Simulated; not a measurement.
# HfS3: rattled cells, part 2 of 2

This session takes HfS3 and sets out to see what random moves of the atoms cost.

DFT PBEsol, scalar-relativistic, plane waves, PAW. The steps go on from the part before.

## Step 9: A further run, with the input changed

Contents of input.yaml:

```yaml
crystal:
  lattice:
    - [5.0389387054, 0.0, 0.0177600529]
    - [0.0, 3.5680042011, 0.0]
    - [-1.152108055, 0.0, 9.0059163061]
  atoms:
    - { symbol: Hf, position: [0.3216621299, 0.6263130382, 0.651161572] }
    - { symbol: Hf, position: [0.7040297583, 0.3684824543, 0.3941727455] }
    - { symbol: S, position: [0.7796782892, 0.7997712552, 0.1648569794] }
    - { symbol: S, position: [0.1028332908, 0.2106131177, 0.8350839075] }
    - { symbol: S, position: [0.2570716871, 0.0826207684, 0.4837683467] }
    - { symbol: S, position: [0.7444141345, 0.7786318067, 0.5300315086] }
    - { symbol: S, position: [0.6619492696, 0.3322990798, 0.815955402] }
    - { symbol: S, position: [0.4283614406, 0.8012684798, 0.1249695383] }
basis:
  ecutwfc: 420
kpoints:
  mp_grid: { grid: [6, 8, 4], shift: [0.5, 0.5, 0.5] }
hamiltonian:
  xc: pbesol
scf:
  occupations: { method: gaussian, width: 0.05 }
  convergence: { dr2_threshold: 0.0001 }
output:
  forces: true
  eigenvalues: true
  stress: true
```

Run with:

```console
dft run input.yaml --threads 2 --pin off --max-ram 5120MiB --backend cpu --events-out ev --progress --plain --runs-dir out
```

Log (excerpt; [...] marks lines left out):

```text
Warning: scf.convergence.dr2_threshold = 1e-4 eV is looser than this run's default, which is 1e-7 eV or tighter. The error in the forces grows as the threshold's square root, so leave the key out unless less accurate forces are enough
Warning: output.stress: scf.convergence.dr2_threshold = 1e-4 eV is looser than the 8e-10 eV advised for a printed stress (1e-10 eV for each atom of the cell: 8). What an SCF threshold leaves in a stress goes as its square root, and in the free energy as the threshold itself, and one [...]
Warning: RAYON_NUM_THREADS=2 ignored (pool sized by the plan → 2); use --threads N
[...]
Pseudopotentials: kind: paw
[...]
Fermi energy:    10.327986 eV
[...]
--- Forces (eV/Å), atoms counted from 1 ---
  atom   1  Hf    -0.88656723    -1.97872506     4.50234798
  atom   2  Hf    -0.31017051   -11.43953250   -12.28564998
  atom   3  S      8.97838103    -0.24752013     2.48440851
  atom   4  S      0.13631983    -0.01038706    -0.93013813
  atom   5  S     -0.93772438     4.75847275    -4.66340459
  atom   6  S      1.49629387    10.18540003    10.76090343
  atom   7  S      0.08170863    -0.97090086     0.88106525
  atom   8  S     -8.55734351    -0.29670084    -0.74991278
[...]
--- Stress (GPa, compression-positive) ---
       15.508044      -0.301225       2.603880
       -0.301222      20.396473       8.993045
        2.603877       8.993036      16.325889
  P = ⅓ Tr σ = 17.4101 GPa (174.101 kbar)
--- Band table (eV; the first three rows and the last of 96) ---
[...]
```

Wall time 43 s (2 threads of Arm Neoverse V1, shared host); peak memory 0.78 GiB.

## Step 10: Can this result be trusted?

This run ends as converged, with warnings (force scf threshold loose, published levels not confirmed, stress scf threshold loose). Its log warns: «scf.convergence.dr2_threshold = 1e-4 eV is looser than this run's default, which is 1e-7 eV or tighter. The error in the forces grows as the threshold's square root ...»

In the input, scf.convergence.dr2_threshold is 0.0001. With so loose a criterion, "converged" says little: forces and stress carry the leftover error to first order.

The way back: delete scf.convergence.dr2_threshold (the default then holds).

| run | ending | energy change | pressure (GPa) | gap (eV) | force (eV/Å) | cycles | time |
| --- | --- | --- | --- | --- | --- | --- | --- |
| step 8 | converged | 0 | 17.4 | 0.00 | 16.88 | 9 | 47 s |
| altered | converged | +4.3 meV/atom | 17.4 | 0.00 | 16.79 | 6 | 43 s |

Changing the k-point mesh and convergence setting moves the energy by +4.3 meV/atom, and the largest force goes from 16.88 to 16.79 eV/Å. The energy is not variational in the mesh, so the sign tells nothing. Mixing and thresholds change the path, not the converged energy, so the shift is the mesh's.

## Step 11: At rms move = 0.209 Å

Contents of input.yaml:

```yaml
crystal:
  lattice:
    - [4.8914459033, 0.0322300967, 0.0178341651]
    - [0.0228233134, 3.5720445587, -0.0004592769]
    - [-1.1177544757, -0.0085288948, 8.864560484]
  atoms:
    - { symbol: Hf, position: [0.2846888928, 0.7750534718, 0.6808165962] }
    - { symbol: Hf, position: [0.7468599328, 0.2895187746, 0.3653056848] }
    - { symbol: S, position: [0.9218683536, 0.7479912656, 0.1730990915] }
    - { symbol: S, position: [0.1344293304, 0.2332764723, 0.8130001218] }
    - { symbol: S, position: [0.2104661313, 0.2208520629, 0.4326995788] }
    - { symbol: S, position: [0.7148494722, 0.7594409892, 0.536616348] }
    - { symbol: S, position: [0.5298660091, 0.2700004176, 0.8262605826] }
    - { symbol: S, position: [0.4569718779, 0.7038665461, 0.1722019962] }
basis:
  ecutwfc: 420
kpoints:
  mp_grid: { grid: [6, 8, 4] }
hamiltonian:
  xc: pbesol
scf:
  occupations: { method: gaussian, width: 0.05 }
output:
  forces: true
  stress: true
  eigenvalues: true
  write_density: true
  write_potential: true
  elf: true
  volumetric_format: npy
```

Run with:

```console
dft run input.yaml --threads 2 --pin off --max-ram 5120MiB --backend cpu --events-out ev --progress --plain --runs-dir out
```

Log (excerpt; [...] marks lines left out):

```text
Warning: RAYON_NUM_THREADS=2 ignored (pool sized by the plan → 2); use --threads N
[...]
[... 4 set-up lines as earlier in the session ...]
[...]
Crystal: 8 atoms, lattice volume = 154.950 Å³
[...]
  atom   5  S      3.09294970     0.10276817     2.48915993
  atom   6  S      0.68886437     1.16092347     3.81511156
  atom   7  S      4.11360802     0.18692483     1.66061343
  atom   8  S      1.17936288     0.28039210     0.09510884
[...]
--- Stress (GPa, compression-positive) ---
       14.617971      -3.526760      -1.611246
       -3.526760      13.297295       4.460213
       -1.611246       4.460213       7.591106
  P = ⅓ Tr σ = 11.8355 GPa (118.355 kbar)
--- Band table (eV; the first three rows and the last of 100) ---
[...]
```

Run time: 67 s. Hardware: 2 threads of Arm Neoverse V1, shared host; peak memory 0.77 GiB.

Density in a lattice plane of the grid's cell (edges 4.89 and 8.93 Å, at 0.270 of the third edge), which holds Hf and S.

Ten even steps from '0' (0.02 e/Å³) to '9' (27.77 e/Å³):
```
00000000000000
00000000000000
00000000000000
00000000000000
00000000000000
00000000000000
00000000000000
00000000000000
00000000000000
00000000000000
00000000000100
00000000026720
00000000039930
00000000012200
00000000000000
00000000000000
00000000000000
00000000000000
00000000000000
00000000000000
```
Columns run along the first of these edges and rows up along the second, over one cell in 14 and 20 even steps from the bottom left corner. Atoms in the plane (fractional): Hf at (0.75, 0.37), S at (0.13, 0.81), S at (0.53, 0.83).

ELF in the same plane.

Ten even steps from ' ' (0.01) to '@' (0.94):
```
++%%%%**--::++%%@@@@##::  ..
@@@@@@%%****##%%@@@@@@==  ++
@@%%==++##%%++..--%%%%--..##
%%::  --####==  ::####::::##
%%%%####**++##%%@@%%++  ..**
##%%%%**----**%%##++..    --
::----::....::::..          
  ..::--==::..              
..==##%%%%**--      ..      
++##%%##%%%%**::          ..
**%%==..++@@%%--  ::++**==::
**@@**--%%@@##::--%%%%%%%%--
==%%%%%%@@%%==..++%%%%%%%%--
..==++**++::..  --**%%##==..
            ........::..    
          ..::::..      ....
          ..::::..          
            ....            
                            
    ..        ..::::..      
```
Columns run along the first of these edges and rows up along the second, over one cell in 14 and 20 even steps from the bottom left corner. Atoms in the plane (fractional): Hf at (0.75, 0.37), S at (0.13, 0.81), S at (0.53, 0.83).

Both are smooth fields of the valence electrons: close to the nuclei they are not physical.

Outside the cores ELF peaks at 0.95 beside S, off the lines to its neighbours, 0.8 Å from S; 0.92 in the shell around S, 0.8 Å from S; 0.91 on the S–Hf line, 0.8 Å from S.

## Step 12: Variant: mp_grid.shift [0.5, 0.5, 0.5]

Changes to input.yaml since step 11:

```diff
@@ -17,3 +17,3 @@
 kpoints:
-  mp_grid: { grid: [6, 8, 4] }
+  mp_grid: { grid: [6, 8, 4], shift: [0.5, 0.5, 0.5] }
 hamiltonian:
@@ -24,7 +24,3 @@
   forces: true
+  eigenvalues: true
   stress: true
-  eigenvalues: true
-  write_density: true
-  write_potential: true
-  elf: true
-  volumetric_format: npy
```

Run with:

```console
dft run input.yaml --threads 2 --pin off --max-ram 5120MiB --backend cpu --events-out ev --progress --plain --runs-dir out
```

Log (excerpt; [...] marks lines left out):

```text
Warning: RAYON_NUM_THREADS=2 ignored (pool sized by the plan → 2); use --threads N
[...]
[... 4 set-up lines as earlier in the session ...]
[...]
Crystal: 8 atoms, lattice volume = 154.950 Å³
[...]
  atom   5  S      3.14775667     0.09721033     2.55077064
  atom   6  S      0.68763583     1.22139857     3.81244459
  atom   7  S      4.10017016     0.18150026     1.65987983
  atom   8  S      1.40281638     0.16927895     0.06714368
[...]
--- Stress (GPa, compression-positive) ---
       13.901330      -3.419112      -1.570492
       -3.419112      13.801230       4.414645
       -1.570492       4.414645       7.677352
  P = ⅓ Tr σ = 11.7933 GPa (117.933 kbar)
--- Band table (eV; the first three rows and the last of 96) ---
[...]
```

It took 43 s on 2 threads of Arm Neoverse V1, shared host; peak memory 0.76 GiB.

| run | ending | energy change | pressure (GPa) | gap (eV) | force (eV/Å) | cycles | time |
| --- | --- | --- | --- | --- | --- | --- | --- |
| step 11 | converged | 0 | 11.8 | 0.00 | 7.64 | 11 | 67 s |
| variant | converged | -0.3 meV/atom | 11.8 | 0.27 | 7.70 | 9 | 43 s |

Changing the k-point mesh moves the energy by -0.3 meV/atom, and a gap of 0.27 eV opens on the mesh and the largest force goes from 7.64 to 7.70 eV/Å. Sampling errors of the energy have no fixed sign. A gap read on a mesh depends on which points the mesh holds, and a coarse mesh shifts the density too.

## Step 13: All points together

All points in order; energies are free energies above the reference cell:

| rms move (Å) | ΔE (meV/atom) | largest force (eV/Å) | shortest distance (Å) | pressure (GPa) | gap on the mesh (eV) |
| --- | --- | --- | --- | --- | --- |
| 0.000 | 0.0 | 0.00 | 2.09 | 0.0 | 0.89 |
| 0.051 | 77.5 | 1.83 | 2.22 | -6.6 | 0.47 |
| 0.198 | 424.6 | 9.59 | 2.05 | 15.5 | 0.77 |
| 0.209 | 414.7 | 7.64 | 1.93 | 11.8 | 0.00 |
| 0.536 | 1072.6 | 16.88 | 1.76 | 17.4 | 0.00 |

Where the gap reads zero, the mesh chosen for the insulator is on the coarse side.

## Step 14: Summary of results

The summary covers parts 1 to 2.

| quantity | value |
| --- | --- |
| costliest cell | 1072.6 meV/atom at an rms move of 0.536 Å |
| step 5, run with mp_grid.grid [4, 5, 3], n_extra_bands 16 (against step 4) | +1.9 meV/atom |
| step 7, run with same input (against step 6) | 0.0 meV/atom |
| step 9, run with mp_grid.shift [0.5, 0.5, 0.5], dr2_threshold 0.0001 (against step 8) | converged, 6 SCF cycles; not a sound result |
| step 12, run with mp_grid.shift [0.5, 0.5, 0.5] (against step 11) | -0.3 meV/atom; a gap of 0.27 eV opens on the mesh; the largest force goes from 7.64 to 7.70 eV/Å |

The cost runs from 77.5 to 1072.6 meV/atom. Energy over the square of the rms move lies between 3.7 and 30.3 eV/Å² per atom; a harmonic solid under isotropic random moves would keep it roughly constant, while strain and close contacts change it. The gap on the mesh, 0.89 eV at the start, reads zero at rms move = 0.209. These runs have no spin-orbit coupling; with Hf it would split and shift bands. Layers here are held mostly by dispersion, which this level lacks, so their spacing and the stiffness across them are unreliable there. Where forces pass 15 eV/Å atoms stand far too close, the PAW spheres overlap strongly and those numbers are rough.
